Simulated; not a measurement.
# CH₇BSSi: one molecule under many settings

How do the results and run time of CH₇BSSi respond when the settings are drawn wide?

Program: an electronic-structure code, Gaussian basis. Level of theory: the settings change from run to run. These are calculated values, not measurements.

## (1) The relaxed structure

An earlier PBE0-D4 in a triple-zeta def2 set relaxation fixed the geometry.

SMILES `BC[SiH2]S`, 11 atoms, charge 0, spin multiplicity 1.

Atoms are counted from 1 here; the program's logs count them from 0.

Bond lengths: B1–C2 1.535 Å, B1–H5 1.198 Å, B1–H6 1.198 Å, C2–Si3 1.889 Å, C2–H7 1.094 Å, C2–H8 1.095 Å, Si3–S4 2.139 Å, Si3–H9 1.485 Å, Si3–H10 1.483 Å, S4–H11 1.344 Å. Angles: C2–B1–H5 120.6°, C2–B1–H6 120.7°, H5–B1–H6 118.6°, B1–C2–Si3 108.0°, B1–C2–H7 114.9°, B1–C2–H8 114.2°, Si3–C2–H7 104.4°, Si3–C2–H8 103.9°, H7–C2–H8 110.4°, C2–Si3–S4 111.6°, C2–Si3–H9 109.7°, C2–Si3–H10 111.5°, S4–Si3–H9 110.4°, S4–Si3–H10 103.8°, H9–Si3–H10 109.7°, Si3–S4–H11 94.8°.

## (2) SVWN5/def2-mTZVP

This run has coordinates scaled by 1.12, a grid of angular degree 23, finite nuclei.

Contents of in.yaml:

```yaml
crystal:
  periodic: [false, false, false]
  atoms:
    - {symbol: B, position_ang: [-1.186993, 1.726210, 0.014269]}
    - {symbol: C, position_ang: [-0.811276, 0.124160, -0.485022]}
    - {symbol: Si, position_ang: [1.079623, -0.383017, 0.317363]}
    - {symbol: S, position_ang: [1.846680, -2.500154, -0.499857]}
    - {symbol: H, position_ang: [-0.825521, 2.777315, -0.736450]}
    - {symbol: H, position_ang: [-1.779807, 1.954823, 1.195985]}
    - {symbol: H, position_ang: [-0.677084, -0.021386, -1.693800]}
    - {symbol: H, position_ang: [-1.562300, -0.733240, -0.031772]}
    - {symbol: H, position_ang: [0.997147, -0.399520, 1.977897]}
    - {symbol: H, position_ang: [2.255093, 0.682411, -0.175543]}
    - {symbol: H, position_ang: [0.737687, -3.291556, 0.140114]}
basis:
  gaussian: {orbitals: def2-mTZVP, final_grid: {core_spheres: 8, valence_spheres: 7, degree: 23}, nuclear_model: gaussian}
hamiltonian: {xc: {name: SVWN5}}
```

Started as:

```sh
dft run in.yaml --threads 2 --pin off --events-out ev --progress --plain --max-ram 4352MiB
```

The program printed:

```text
Functional definition: SVWN5
  name "SVWN5"
  cite "Dirac, Proc. Camb. Phil. Soc. 26, 376 (1930) doi:10.1017/S0305004100016108"
  cite "Slater, Phys. Rev. 81, 385 (1951) doi:10.1103/PhysRev.81.385"
  cite "Vosko, Wilk & Nusair, Can. J. Phys. 58, 1200 (1980) doi:10.1139/p80-159"
  exchange = slater_x
  correlation = vwn5_c
1106 factors; their error is unknown
mean field evaluation 1: about -20443.0154 eV, gradient 5.6e1 eV
mean field evaluation 2: about -20420.3310 eV, gradient 9.2e1 eV
mean field evaluation 4: about -20450.6538 eV, gradient 1.2e1 eV
mean field evaluation 8: about -20451.1114 eV, gradient 3.1e-1 eV
mean field evaluation 16: about -20451.0725 eV, gradient 6.5e-4 eV
mean field -20451.07246272 eV, -751.5630507701 hartree, gradient 2.2e-5 eV, S^2 0.000000; 0 other end points of the search recorded, 0 dependent functions left out
reference -20451.07251123 eV, -751.5630525530 hartree; 24, 24 occupied and 79, 79 virtual orbitals, 1106 factors
Total energy: -20451.07251123 eV, -751.5630525530 hartree
```

It took 0.6 s on 2 threads of Arm Neoverse V1, shared host.

## (3) r2SCAN0/cc-pVTZ

Set apart from the defaults: coordinates scaled by 1.12, D4 dispersion.

in.yaml, as its differences from that of step 2:

```diff
@@ -15,3 +15,3 @@
 basis:
-  gaussian: {orbitals: def2-mTZVP, final_grid: {core_spheres: 8, valence_spheres: 7, degree: 23}, nuclear_model: gaussian}
-hamiltonian: {xc: {name: SVWN5}}
+  gaussian: {orbitals: cc-pVTZ}
+hamiltonian: {xc: {name: r2SCAN0}, dispersion: d4}
```

Same command.

The program printed (excerpt; [...] marks lines left out):

```text
Functional definition: r2SCAN0
  name "r2SCAN0"
  cite "Bursch, Neugebauer, Ehlert & Grimme, J. Chem. Phys. 156, 134105 (2022) doi:10.1063/5.0086040"
  cite "Furness, Kaplan, Ning, Perdew & Sun, J. Phys. Chem. Lett. 11, 8208 (2020) doi:10.1021/acs.jpclett.0c02405"
  cite "Furness, Kaplan, Ning, Perdew & Sun, J. Phys. Chem. Lett. 11, 9248 (2020) doi:10.1021/acs.jpclett.0c03077"
  parent r2scan
[...]
1373 factors; their error is unknown
[...]
mean field -20536.54417104 eV, -754.7040781160 hartree, gradient 6.5e-5 eV, S^2 0.000000; 0 other end points of the search recorded, 0 dependent functions left out
reference -20536.54418241 eV, -754.7040785340 hartree; 24, 24 occupied and 202, 202 virtual orbitals, 1373 factors
Total energy: -20536.61550492 eV, -754.7066995880 hartree
```

It took 6.5 s on 2 threads of Arm Neoverse V1, shared host.

## (4) SPW92/pcseg-2

Set apart from the defaults: charge -1, multiplicity 2, coordinates scaled by 0.96, relativity set to scalar.

Contents of in.yaml:

```yaml
crystal:
  periodic: [false, false, false]
  atoms:
    - {symbol: B, position_ang: [-1.017422, 1.479609, 0.012230]}
    - {symbol: C, position_ang: [-0.695379, 0.106423, -0.415733]}
    - {symbol: Si, position_ang: [0.925391, -0.328300, 0.272026]}
    - {symbol: S, position_ang: [1.582869, -2.142989, -0.428449]}
    - {symbol: H, position_ang: [-0.707590, 2.380556, -0.631243]}
    - {symbol: H, position_ang: [-1.525549, 1.675563, 1.025130]}
    - {symbol: H, position_ang: [-0.580358, -0.018330, -1.451829]}
    - {symbol: H, position_ang: [-1.339114, -0.628491, -0.027233]}
    - {symbol: H, position_ang: [0.854698, -0.342446, 1.695340]}
    - {symbol: H, position_ang: [1.932937, 0.584924, -0.150465]}
    - {symbol: H, position_ang: [0.632303, -2.821333, 0.120098]}
basis:
  gaussian: {orbitals: pcseg-2}
total_charge: -1
magnetization: {spin_polarized: true, initial_magnetization: 1}
hamiltonian: {xc: {name: SPW92}, pseudopotentials: {relativity: scalar}}
output: {forces: true}
```

Same command.

The program printed (excerpt; [...] marks lines left out):

```text
Functional definition: SPW92
  name "SPW92"
  cite "Dirac, Proc. Camb. Phil. Soc. 26, 376 (1930) doi:10.1017/S0305004100016108"
  cite "Slater, Phys. Rev. 81, 385 (1951) doi:10.1103/PhysRev.81.385"
  cite "Perdew & Wang, Phys. Rev. B 45, 13244 (1992) doi:10.1103/PhysRevB.45.13244"
[...]
1210 factors; their error is unknown
[...]
mean field -20496.12393612 eV, -753.2186618807 hartree, gradient 1.5e-5 eV, S^2 0.751150; 4 other end points of the search recorded, 0 dependent functions left out
[...]
reference -20496.12398564 eV, -753.2186637004 hartree; 25, 24 occupied and 201, 202 virtual orbitals, 1210 factors
Total energy: -20496.12398564 eV, -753.2186637004 hartree
Relativity: scalar
Atom 0 at    -1.017422     1.479609     0.012230 Å, force    -0.136629     1.112982     0.507416 eV/Å
Atom 1 at    -0.695379     0.106423    -0.415733 Å, force     0.809582    -0.777238     0.102957 eV/Å
Atom 2 at     0.925391    -0.328300     0.272026 Å, force    -1.460176     1.590511     0.113048 eV/Å
Atom 3 at     1.582869    -2.142989    -0.428449 Å, force     2.544077    -1.556047    -1.575614 eV/Å
Atom 4 at    -0.707590     2.380556    -0.631243 Å, force     0.484432     1.381165    -0.955101 eV/Å
Atom 5 at    -1.525549     1.675563     1.025130 Å, force    -0.810169     0.322806     1.506345 eV/Å
Atom 6 at    -0.580358    -0.018330    -1.451829 Å, force     0.053830    -0.405437    -2.002832 eV/Å
Atom 7 at    -1.339114    -0.628491    -0.027233 Å, force    -1.298931    -1.472799     0.517792 eV/Å
Atom 8 at     0.854698    -0.342446     1.695340 Å, force     0.055447    -0.039398     1.499284 eV/Å
Atom 9 at     1.932937     0.584924    -0.150465 Å, force     1.131401     0.781624    -0.444362 eV/Å
Atom 10 at     0.632303    -2.821333     0.120098 Å, force    -1.372867    -0.938170     0.731066 eV/Å
Dipole moment:     0.648175    -1.401914    -0.134089 e Å
```

Wall time 6 s (2 threads of Arm Neoverse V1, shared host).

Largest force 3.373 eV/Å, ⟨S²⟩ 0.751.

## (5) r2SCAN/6-31G

Options: D3(BJ) with three-body dispersion.

Contents of in.yaml:

```yaml
crystal:
  periodic: [false, false, false]
  atoms:
    - {symbol: B, position_ang: [-1.059815, 1.541259, 0.012740]}
    - {symbol: C, position_ang: [-0.724353, 0.110857, -0.433055]}
    - {symbol: Si, position_ang: [0.963949, -0.341980, 0.283360]}
    - {symbol: S, position_ang: [1.648821, -2.232281, -0.446301]}
    - {symbol: H, position_ang: [-0.737073, 2.479746, -0.657545]}
    - {symbol: H, position_ang: [-1.589114, 1.745378, 1.067843]}
    - {symbol: H, position_ang: [-0.604539, -0.019094, -1.512322]}
    - {symbol: H, position_ang: [-1.394911, -0.654678, -0.028367]}
    - {symbol: H, position_ang: [0.890310, -0.356714, 1.765979]}
    - {symbol: H, position_ang: [2.013476, 0.609296, -0.156735]}
    - {symbol: H, position_ang: [0.658649, -2.938889, 0.125102]}
basis:
  gaussian: {orbitals: 6-31G}
hamiltonian: {xc: {name: r2SCAN}, dispersion: d3bjatm}
output: {forces: true}
```

The command is unchanged.

The program printed (excerpt; [...] marks lines left out):

```text
Functional definition: r2SCAN
  name "r2SCAN"
  cite "Furness, Kaplan, Ning, Perdew & Sun, J. Phys. Chem. Lett. 11, 8208 (2020) doi:10.1021/acs.jpclett.0c02405"
  cite "Furness, Kaplan, Ning, Perdew & Sun, J. Phys. Chem. Lett. 11, 9248 (2020) doi:10.1021/acs.jpclett.0c03077"
  parent r2scan
[...]
757 factors; integrals over basis functions are off by at most 2.6e-4 eV
[...]
mean field -20534.73046700 eV, -754.6374257221 hartree, gradient 3.0e-5 eV, S^2 0.000000; 0 other end points of the search recorded, 0 dependent functions left out
[...]
reference -20534.73047627 eV, -754.6374260626 hartree; 24, 24 occupied and 34, 34 virtual orbitals, 757 factors
Total energy: -20534.80204823 eV, -754.6400562836 hartree
Atom 0 at    -1.059815     1.541259     0.012740 Å, force    -0.090995     0.220768     0.038744 eV/Å
Atom 1 at    -0.724353     0.110857    -0.433055 Å, force    -0.389704    -0.095241    -0.232279 eV/Å
Atom 2 at     0.963949    -0.341980     0.283360 Å, force     0.260984     1.298546     0.597747 eV/Å
Atom 3 at     1.648821    -2.232281    -0.446301 Å, force     0.991391    -0.936274    -0.807267 eV/Å
Atom 4 at    -0.737073     2.479746    -0.657545 Å, force     0.012199     0.038972    -0.022052 eV/Å
Atom 5 at    -1.589114     1.745378     1.067843 Å, force    -0.020267     0.013782     0.046458 eV/Å
Atom 6 at    -0.604539    -0.019094    -1.512322 Å, force    -0.121418     0.019029    -0.169909 eV/Å
Atom 7 at    -1.394911    -0.654678    -0.028367 Å, force    -0.236725    -0.046659    -0.023464 eV/Å
Atom 8 at     0.890310    -0.356714     1.765979 Å, force    -0.019760    -0.011012     0.337491 eV/Å
Atom 9 at     2.013476     0.609296    -0.156735 Å, force     0.183361     0.186027    -0.059215 eV/Å
Atom 10 at     0.658649    -2.938889     0.125102 Å, force    -0.569066    -0.687939     0.293747 eV/Å
Dipole moment:    -0.317315    -0.019412     0.131636 e Å
```

It took 2.5 s on 2 threads of Arm Neoverse V1, shared host.

Largest force 1.585 eV/Å, dipole 1.65 D.

## (6) r2SCAN/def2-TZVP

Options: atoms shaken by 0.08 Å, D3(BJ) with three-body dispersion, high accuracy, the search for lower states set to full.

Contents of in.yaml:

```yaml
crystal:
  periodic: [false, false, false]
  atoms:
    - {symbol: B, position_ang: [-1.020262, 1.414925, 0.208037]}
    - {symbol: C, position_ang: [-0.671467, 0.208625, -0.361181]}
    - {symbol: Si, position_ang: [0.997928, -0.388258, 0.328517]}
    - {symbol: S, position_ang: [1.633589, -2.240666, -0.407949]}
    - {symbol: H, position_ang: [-0.727118, 2.376894, -0.709449]}
    - {symbol: H, position_ang: [-1.604481, 1.772206, 1.109814]}
    - {symbol: H, position_ang: [-0.555368, -0.149909, -1.507701]}
    - {symbol: H, position_ang: [-1.491072, -0.670457, 0.051591]}
    - {symbol: H, position_ang: [1.042791, -0.308071, 1.644885]}
    - {symbol: H, position_ang: [1.923655, 0.680030, -0.123170]}
    - {symbol: H, position_ang: [0.730134, -2.797152, 0.085340]}
basis:
  gaussian: {orbitals: def2-TZVP}
hamiltonian: {xc: {name: r2SCAN}, dispersion: d3bjatm}
accuracy: high
scf: {lower_state_search: full}
output: {forces: true}
```

Same command.

The program printed (excerpt; [...] marks lines left out):

```text
Functional definition: r2SCAN
  name "r2SCAN"
  cite "Furness, Kaplan, Ning, Perdew & Sun, J. Phys. Chem. Lett. 11, 8208 (2020) doi:10.1021/acs.jpclett.0c02405"
  cite "Furness, Kaplan, Ning, Perdew & Sun, J. Phys. Chem. Lett. 11, 9248 (2020) doi:10.1021/acs.jpclett.0c03077"
  parent r2scan
[...]
3306 factors; integrals over basis functions are off by at most 5.9e-9 eV
[...]
mean field -20536.87596634 eV, -754.7162713686 hartree, gradient 4.5e-8 eV, S^2 0.000000; 0 other end points of the search recorded, 0 dependent functions left out
[...]
reference -20536.87596738 eV, -754.7162714066 hartree; 24, 24 occupied and 154, 154 virtual orbitals, 3306 factors
Total energy: -20536.94882032 eV, -754.7189487031 hartree
Atom 0 at    -1.020262     1.414925     0.208037 Å, force    -0.210207     6.674074    -2.921818 eV/Å
Atom 1 at    -0.671467     0.208625    -0.361181 Å, force    -1.060255    -9.324385    -2.297773 eV/Å
Atom 2 at     0.997928    -0.388258     0.328517 Å, force    -0.217028     1.127359    -3.787518 eV/Å
Atom 3 at     1.633589    -2.240666    -0.407949 Å, force     5.710415     3.004284    -3.303227 eV/Å
Atom 4 at    -0.727118     2.376894    -0.709449 Å, force    -0.359052    -0.937659     1.888061 eV/Å
Atom 5 at    -1.604481     1.772206     1.109814 Å, force    -0.498272     0.006884     1.646246 eV/Å
Atom 6 at    -0.555368    -0.149909    -1.507701 Å, force    -0.194849     1.682887     2.355276 eV/Å
Atom 7 at    -1.491072    -0.670457     0.051591 Å, force     2.208300     1.711076    -0.724250 eV/Å
Atom 8 at     1.042791    -0.308071     1.644885 Å, force    -0.068452    -0.037733     4.290675 eV/Å
Atom 9 at     1.923655     0.680030    -0.123170 Å, force     0.286301    -0.271147    -0.202579 eV/Å
Atom 10 at     0.730134    -2.797152     0.085340 Å, force    -5.596901    -3.635640     3.056907 eV/Å
Dipole moment:    -0.130311    -0.353590     0.109594 e Å
```

It took 24 s on 2 threads of Arm Neoverse V1, shared host; peak memory 0.81 GiB.

Largest force 9.662 eV/Å, dipole 1.89 D.

(Part 1 of 2 ends here.)
